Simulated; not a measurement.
# H7NOSi3: inputs that go wrong

Aim: try 3 inputs for H7NOSi3 as typed, read how each ends, and find what has to change.

Computed with an electronic-structure code, Gaussian basis. Level: the settings change from run to run.

## (1) The molecule

The geometry comes from an earlier relaxation with PBE0-D4 in a triple-zeta def2 set; it is a stationary point, not always the lowest conformer.

SMILES `O[Si]N([SiH3])[SiH3]`, 12 atoms, charge 0, spin multiplicity 1.

Atoms are counted from 1 here; the program's logs count them from 0.

Bond lengths: O1–Si2 1.645 Å, O1–H6 0.964 Å, Si2–N3 1.759 Å, N3–Si4 1.742 Å, N3–Si5 1.752 Å, Si4–H7 1.485 Å, Si4–H8 1.485 Å, Si4–H9 1.490 Å, Si5–H10 1.487 Å, Si5–H11 1.487 Å, Si5–H12 1.484 Å. Angles: Si2–O1–H6 122.1°, O1–Si2–N3 105.0°, Si2–N3–Si4 128.3°, Si2–N3–Si5 115.3°, Si4–N3–Si5 116.4°, N3–Si4–H7 110.9°, N3–Si4–H8 110.9°, N3–Si4–H9 110.2°, H7–Si4–H8 108.9°, H7–Si4–H9 108.0°, H8–Si4–H9 108.0°, N3–Si5–H10 110.2°, N3–Si5–H11 110.3°, N3–Si5–H12 108.0°, H10–Si5–H11 108.2°, H10–Si5–H12 110.1°, H11–Si5–H12 110.1°.

## (2) Input 1

in.yaml reads:

```yaml
crystal:
  periodic: [false, false, false]
  atoms:
    - {symbol: O, position_ang: [1.336595, 1.415556, 0.259619]}
    - {symbol: Si, position_ang: [0.264709, 1.409282, -0.100821]}
    - {symbol: N, position_ang: [-0.089494, 0.197802, -0.071691]}
    - {symbol: Si, position_ang: [0.543042, -0.733707, 0.278260]}
    - {symbol: Si, position_ang: [-1.049506, 0.007915, -0.410397]}
    - {symbol: H, position_ang: [1.408118, 0.851730, 0.511154]}
    - {symbol: H, position_ang: [0.668475, -1.432064, -0.373088]}
    - {symbol: H, position_ang: [0.060244, -1.189617, 1.124665]}
    - {symbol: H, position_ang: [1.488950, -0.435201, 0.554742]}
    - {symbol: H, position_ang: [-1.025319, -0.571594, -1.270478]}
    - {symbol: H, position_ang: [-1.805449, -0.405103, 0.279271]}
    - {symbol: H, position_ang: [-1.635349, 0.778912, -0.678990]}
basis:
  gaussian: {orbitals: "6-31G*", nuclear_model: gaussian}
hamiltonian: {xc: {name: HSE06}}
output: {forces: true}
```

Started as:

```
$ dft run in.yaml --threads 4 --pin off --events-out ev --progress --plain --max-ram 10444MiB
```

What it wrote:

```text
Functional definition: HSE06
  name "HSE06"
  cite "Heyd, Scuseria & Ernzerhof, J. Chem. Phys. 118, 8207 (2003) doi:10.1063/1.1564060"
  cite "Krukau, Vydrov, Izmaylov & Scuseria, J. Chem. Phys. 125, 224106 (2006) doi:10.1063/1.2404663"
  cite "Heyd & Scuseria, J. Chem. Phys. 120, 7274 (2004) doi:10.1063/1.1668634"
  cite "Ernzerhof & Perdew, J. Chem. Phys. 109, 3313 (1998) doi:10.1063/1.476928"
  cite "Perdew, Burke & Ernzerhof, Phys. Rev. Lett. 77, 3865 (1996) doi:10.1103/PhysRevLett.77.3865"
  parent pbe
  parameter a = 0.25
  parameter omega = 0.11/bohr
  # The whole range is PBE's own exchange, as in plane waves. The composition of these papers is wPBEh.
  exchange = pbe_x - a*pbe_x_sr(omega) + a*exact_x_sr(omega)
  correlation = pbe_c
983 factors; integrals over basis functions are off by at most 4.7e-4 eV
114 factors; integrals over basis functions are off by at most 2.4e-7 eV
mean field evaluation 1: about -27143.2542 eV, gradient 1.3e2 eV
mean field evaluation 2: about -27112.0836 eV, gradient 1.7e2 eV
mean field evaluation 4: about -27170.4528 eV, gradient 1.3e1 eV
mean field evaluation 8: about -27171.1816 eV, gradient 1.1e0 eV
mean field evaluation 16: about -27171.1845 eV, gradient 1.9e-4 eV
mean field -27171.18445905 eV, -998.5226115796 hartree, gradient 4.7e-5 eV, S^2 0.000000; 0 other end points of the search recorded, 0 dependent functions left out
the calculation of the forces begins
reference -27171.18449800 eV, -998.5226130113 hartree; 32, 32 occupied and 69, 69 virtual orbitals, 983 factors
Total energy: -27171.18449800 eV, -998.5226130113 hartree
Atom 0 at     1.336595     1.415556     0.259619 Å, force    68.338932    64.401718    -1.023396 eV/Å
Atom 1 at     0.264709     1.409282    -0.100821 Å, force   -62.583223    45.871734   -27.419861 eV/Å
Atom 2 at    -0.089494     0.197802    -0.071691 Å, force    73.569322    34.937286    24.939417 eV/Å
Atom 3 at     0.543042    -0.733707     0.278260 Å, force    20.559319   -29.421870    22.750478 eV/Å
Atom 4 at    -1.049506     0.007915    -0.410397 Å, force  -103.424326   -25.983733   -30.394731 eV/Å
Atom 5 at     1.408118     0.851730     0.511154 Å, force    13.835462   -60.211531    28.979440 eV/Å
Atom 6 at     0.668475    -1.432064    -0.373088 Å, force     4.762701   -25.980005   -24.029693 eV/Å
Atom 7 at     0.060244    -1.189617     1.124665 Å, force    -8.707705    -9.359626    16.689262 eV/Å
Atom 8 at     1.488950    -0.435201     0.554742 Å, force    24.015568     5.470061     7.553097 eV/Å
Atom 9 at    -1.025319    -0.571594    -1.270478 Å, force    -0.665405   -14.531113   -21.107918 eV/Å
Atom 10 at    -1.805449    -0.405103     0.279271 Å, force   -12.235540    -7.597462    11.568192 eV/Å
Atom 11 at    -1.635349     0.778912    -0.678990 Å, force   -17.465105    22.404539    -8.504286 eV/Å
Dipole moment:     0.455155    -0.387516     0.226400 e Å
```

Run time: 1.3 s. Hardware: 4 threads of Intel Xeon 6975P-C, shared host.

What is wrong: The run converged, but a converged run isn't a right one. The geometry is squeezed well below its size. The shortest distance is 0.62 Å (O1–H6), against 0.96 Å in the relaxed molecule. Its energy is no property of the relaxed molecule. To mend it, use the relaxed coordinates.

## (3) Input 2

in.yaml reads:

```yaml
crystal:
  periodic: [false, false, false]
  atoms:
    - {symbol: O, position_ang: [2.386777, 2.527778, 0.540873]}
    - {symbol: Si, position_ang: [0.472695, 2.516575, -0.210044]}
    - {symbol: N, position_ang: [-0.159810, 0.412087, -0.128020]}
    - {symbol: Si, position_ang: [0.969719, -1.310191, 0.579709]}
    - {symbol: Si, position_ang: [-2.186471, 0.014134, -0.854994]}
    - {symbol: H, position_ang: [2.933579, 1.520946, 0.912775]}
    - {symbol: H, position_ang: [1.193706, -2.557256, -0.777267]}
    - {symbol: H, position_ang: [0.107579, -2.124317, 2.008331]}
    - {symbol: H, position_ang: [2.658840, -0.777145, 1.155712]}
    - {symbol: H, position_ang: [-2.136081, -1.190820, -2.268710]}
    - {symbol: H, position_ang: [-3.224015, -0.723398, 0.498699]}
    - {symbol: H, position_ang: [-2.920266, 1.622734, -1.414562]}
basis:
  gaussian: {orbitals: ANO-RCC-VTZP, final_grid: {core_spheres: 1, valence_spheres: 1, degree: 3}}
hamiltonian: {xc: {name: PBE}}
```

Launched as before.

What it wrote:

```text
Functional definition: PBE
  name "PBE"
  cite "Perdew, Burke & Ernzerhof, Phys. Rev. Lett. 77, 3865 (1996) doi:10.1103/PhysRevLett.77.3865"
  parent pbe
  parameter kappa = 0.804
  parameter beta = 0.06672455060314922
  exchange = pbe_x(kappa = kappa, mu = beta*pi^2/3)
  correlation = pbe_c(beta = beta)
1881 factors; their error is unknown
mean field evaluation 1: about -27294.6572 eV, gradient 1.0e2 eV
mean field evaluation 2: about -27026.3119 eV, gradient 2.4e2 eV
mean field evaluation 4: about -27295.8507 eV, gradient 9.6e1 eV
mean field evaluation 8: about -27315.1335 eV, gradient 1.9e0 eV
mean field evaluation 16: about -27510.6568 eV, gradient 4.3e1 eV
mean field evaluation 32: about -27553.4628 eV, gradient 1.7e-4 eV
a density is far from that of the atoms, so the factors are made again for it
2303 factors; integrals over basis functions are off by at most 2.7e-4 eV
mean field -27545.59220779 eV, -1012.2818425632 hartree, gradient 2.4e-5 eV, S^2 0.000000; 0 other end points of the search recorded, 0 dependent functions left out
reference -27545.59221757 eV, -1012.2818429227 hartree; 32, 32 occupied and 228, 228 virtual orbitals, 2303 factors
Total energy: -27545.59221757 eV, -1012.2818429227 hartree
Relativity: scalar
```

Wall time 21 s (4 threads of Intel Xeon 6975P-C, shared host); peak memory 1.1 GiB.

Diagnosis: The run converged, but a converged run isn't a right one. The integration grid is far too coarse. Its coordinates are also moved off the relaxed structure (shortest distance 1.20 Å, against 0.96 Å), and have to be restored too. Its energy carries the error of the grid. Fix: drop final_grid and take the default grid.

## (4) Input 3

in.yaml reads:

```yaml
crystal:
  periodic: [false, false, false]
  atoms:
    - {symbol: O, position_ang: [1.909421, 2.022222, 0.432699]}
    - {symbol: Si, position_ang: [0.378156, 2.013260, -0.168035]}
    - {symbol: N, position_ang: [-0.127848, 0.329669, -0.102416]}
    - {symbol: Si, position_ang: [0.775775, -1.048153, 0.463767]}
    - {symbol: Si, position_ang: [-1.749177, 0.011307, -0.683995]}
    - {symbol: H, position_ang: [2.346864, 1.216756, 0.730220]}
    - {symbol: H, position_ang: [0.954965, -2.045805, -0.621813]}
    - {symbol: H, position_ang: [0.086063, -1.699453, 1.606664]}
    - {symbol: H, position_ang: [2.127072, -0.621716, 0.924569]}
    - {symbol: H, position_ang: [-1.708865, -0.952656, -1.814968]}
    - {symbol: H, position_ang: [-2.579212, -0.578718, 0.398959]}
    - {symbol: H, position_ang: [-2.336213, 1.298187, -1.131650]}
basis:
  gaussian: {orbitals: def2-SVPD}
hamiltonian: {xc: {name: HF}}
correlation: {method: mp2, frozen_orbitals: {O: 9}}
output: {forces: true}
```

The command is unchanged.

What it wrote:

```text
Functional definition: HF
  name "HF"
  cite "Fock, Z. Phys. 61, 126 (1930) doi:10.1007/BF01340294"
  parent pbe
  exchange = exact_x
  correlation = 0
Error: "frozen_orbitals" has no count for Si
```

It took 0.05 s on 4 threads of Intel Xeon 6975P-C, shared host.

Diagnosis: Refused before any calculation. Frozen orbitals are typed for one element alone, and the program wants a count for each. Fix: leave frozen_orbitals out, or give every element a count that its core really has.

## (5) How the tries ended

```
input             level      ended                                                                                    cause    time
    1      HSE06/6-31G*  converged                                             the geometry is squeezed well below its size   1.3 s
    2  PBE/ANO-RCC-VTZP  converged                                                   the integration grid is far too coarse    21 s
    3     MP2/def2-SVPD    refused  frozen orbitals are typed for one element alone, and the program wants a count for each  0.05 s
```

2 converged, 1 refused. A refusal costs next to no computing time. The dangerous case is the input that converges on a wrong geometry, charge, spin, basis or grid: often only a look at the input shows it.
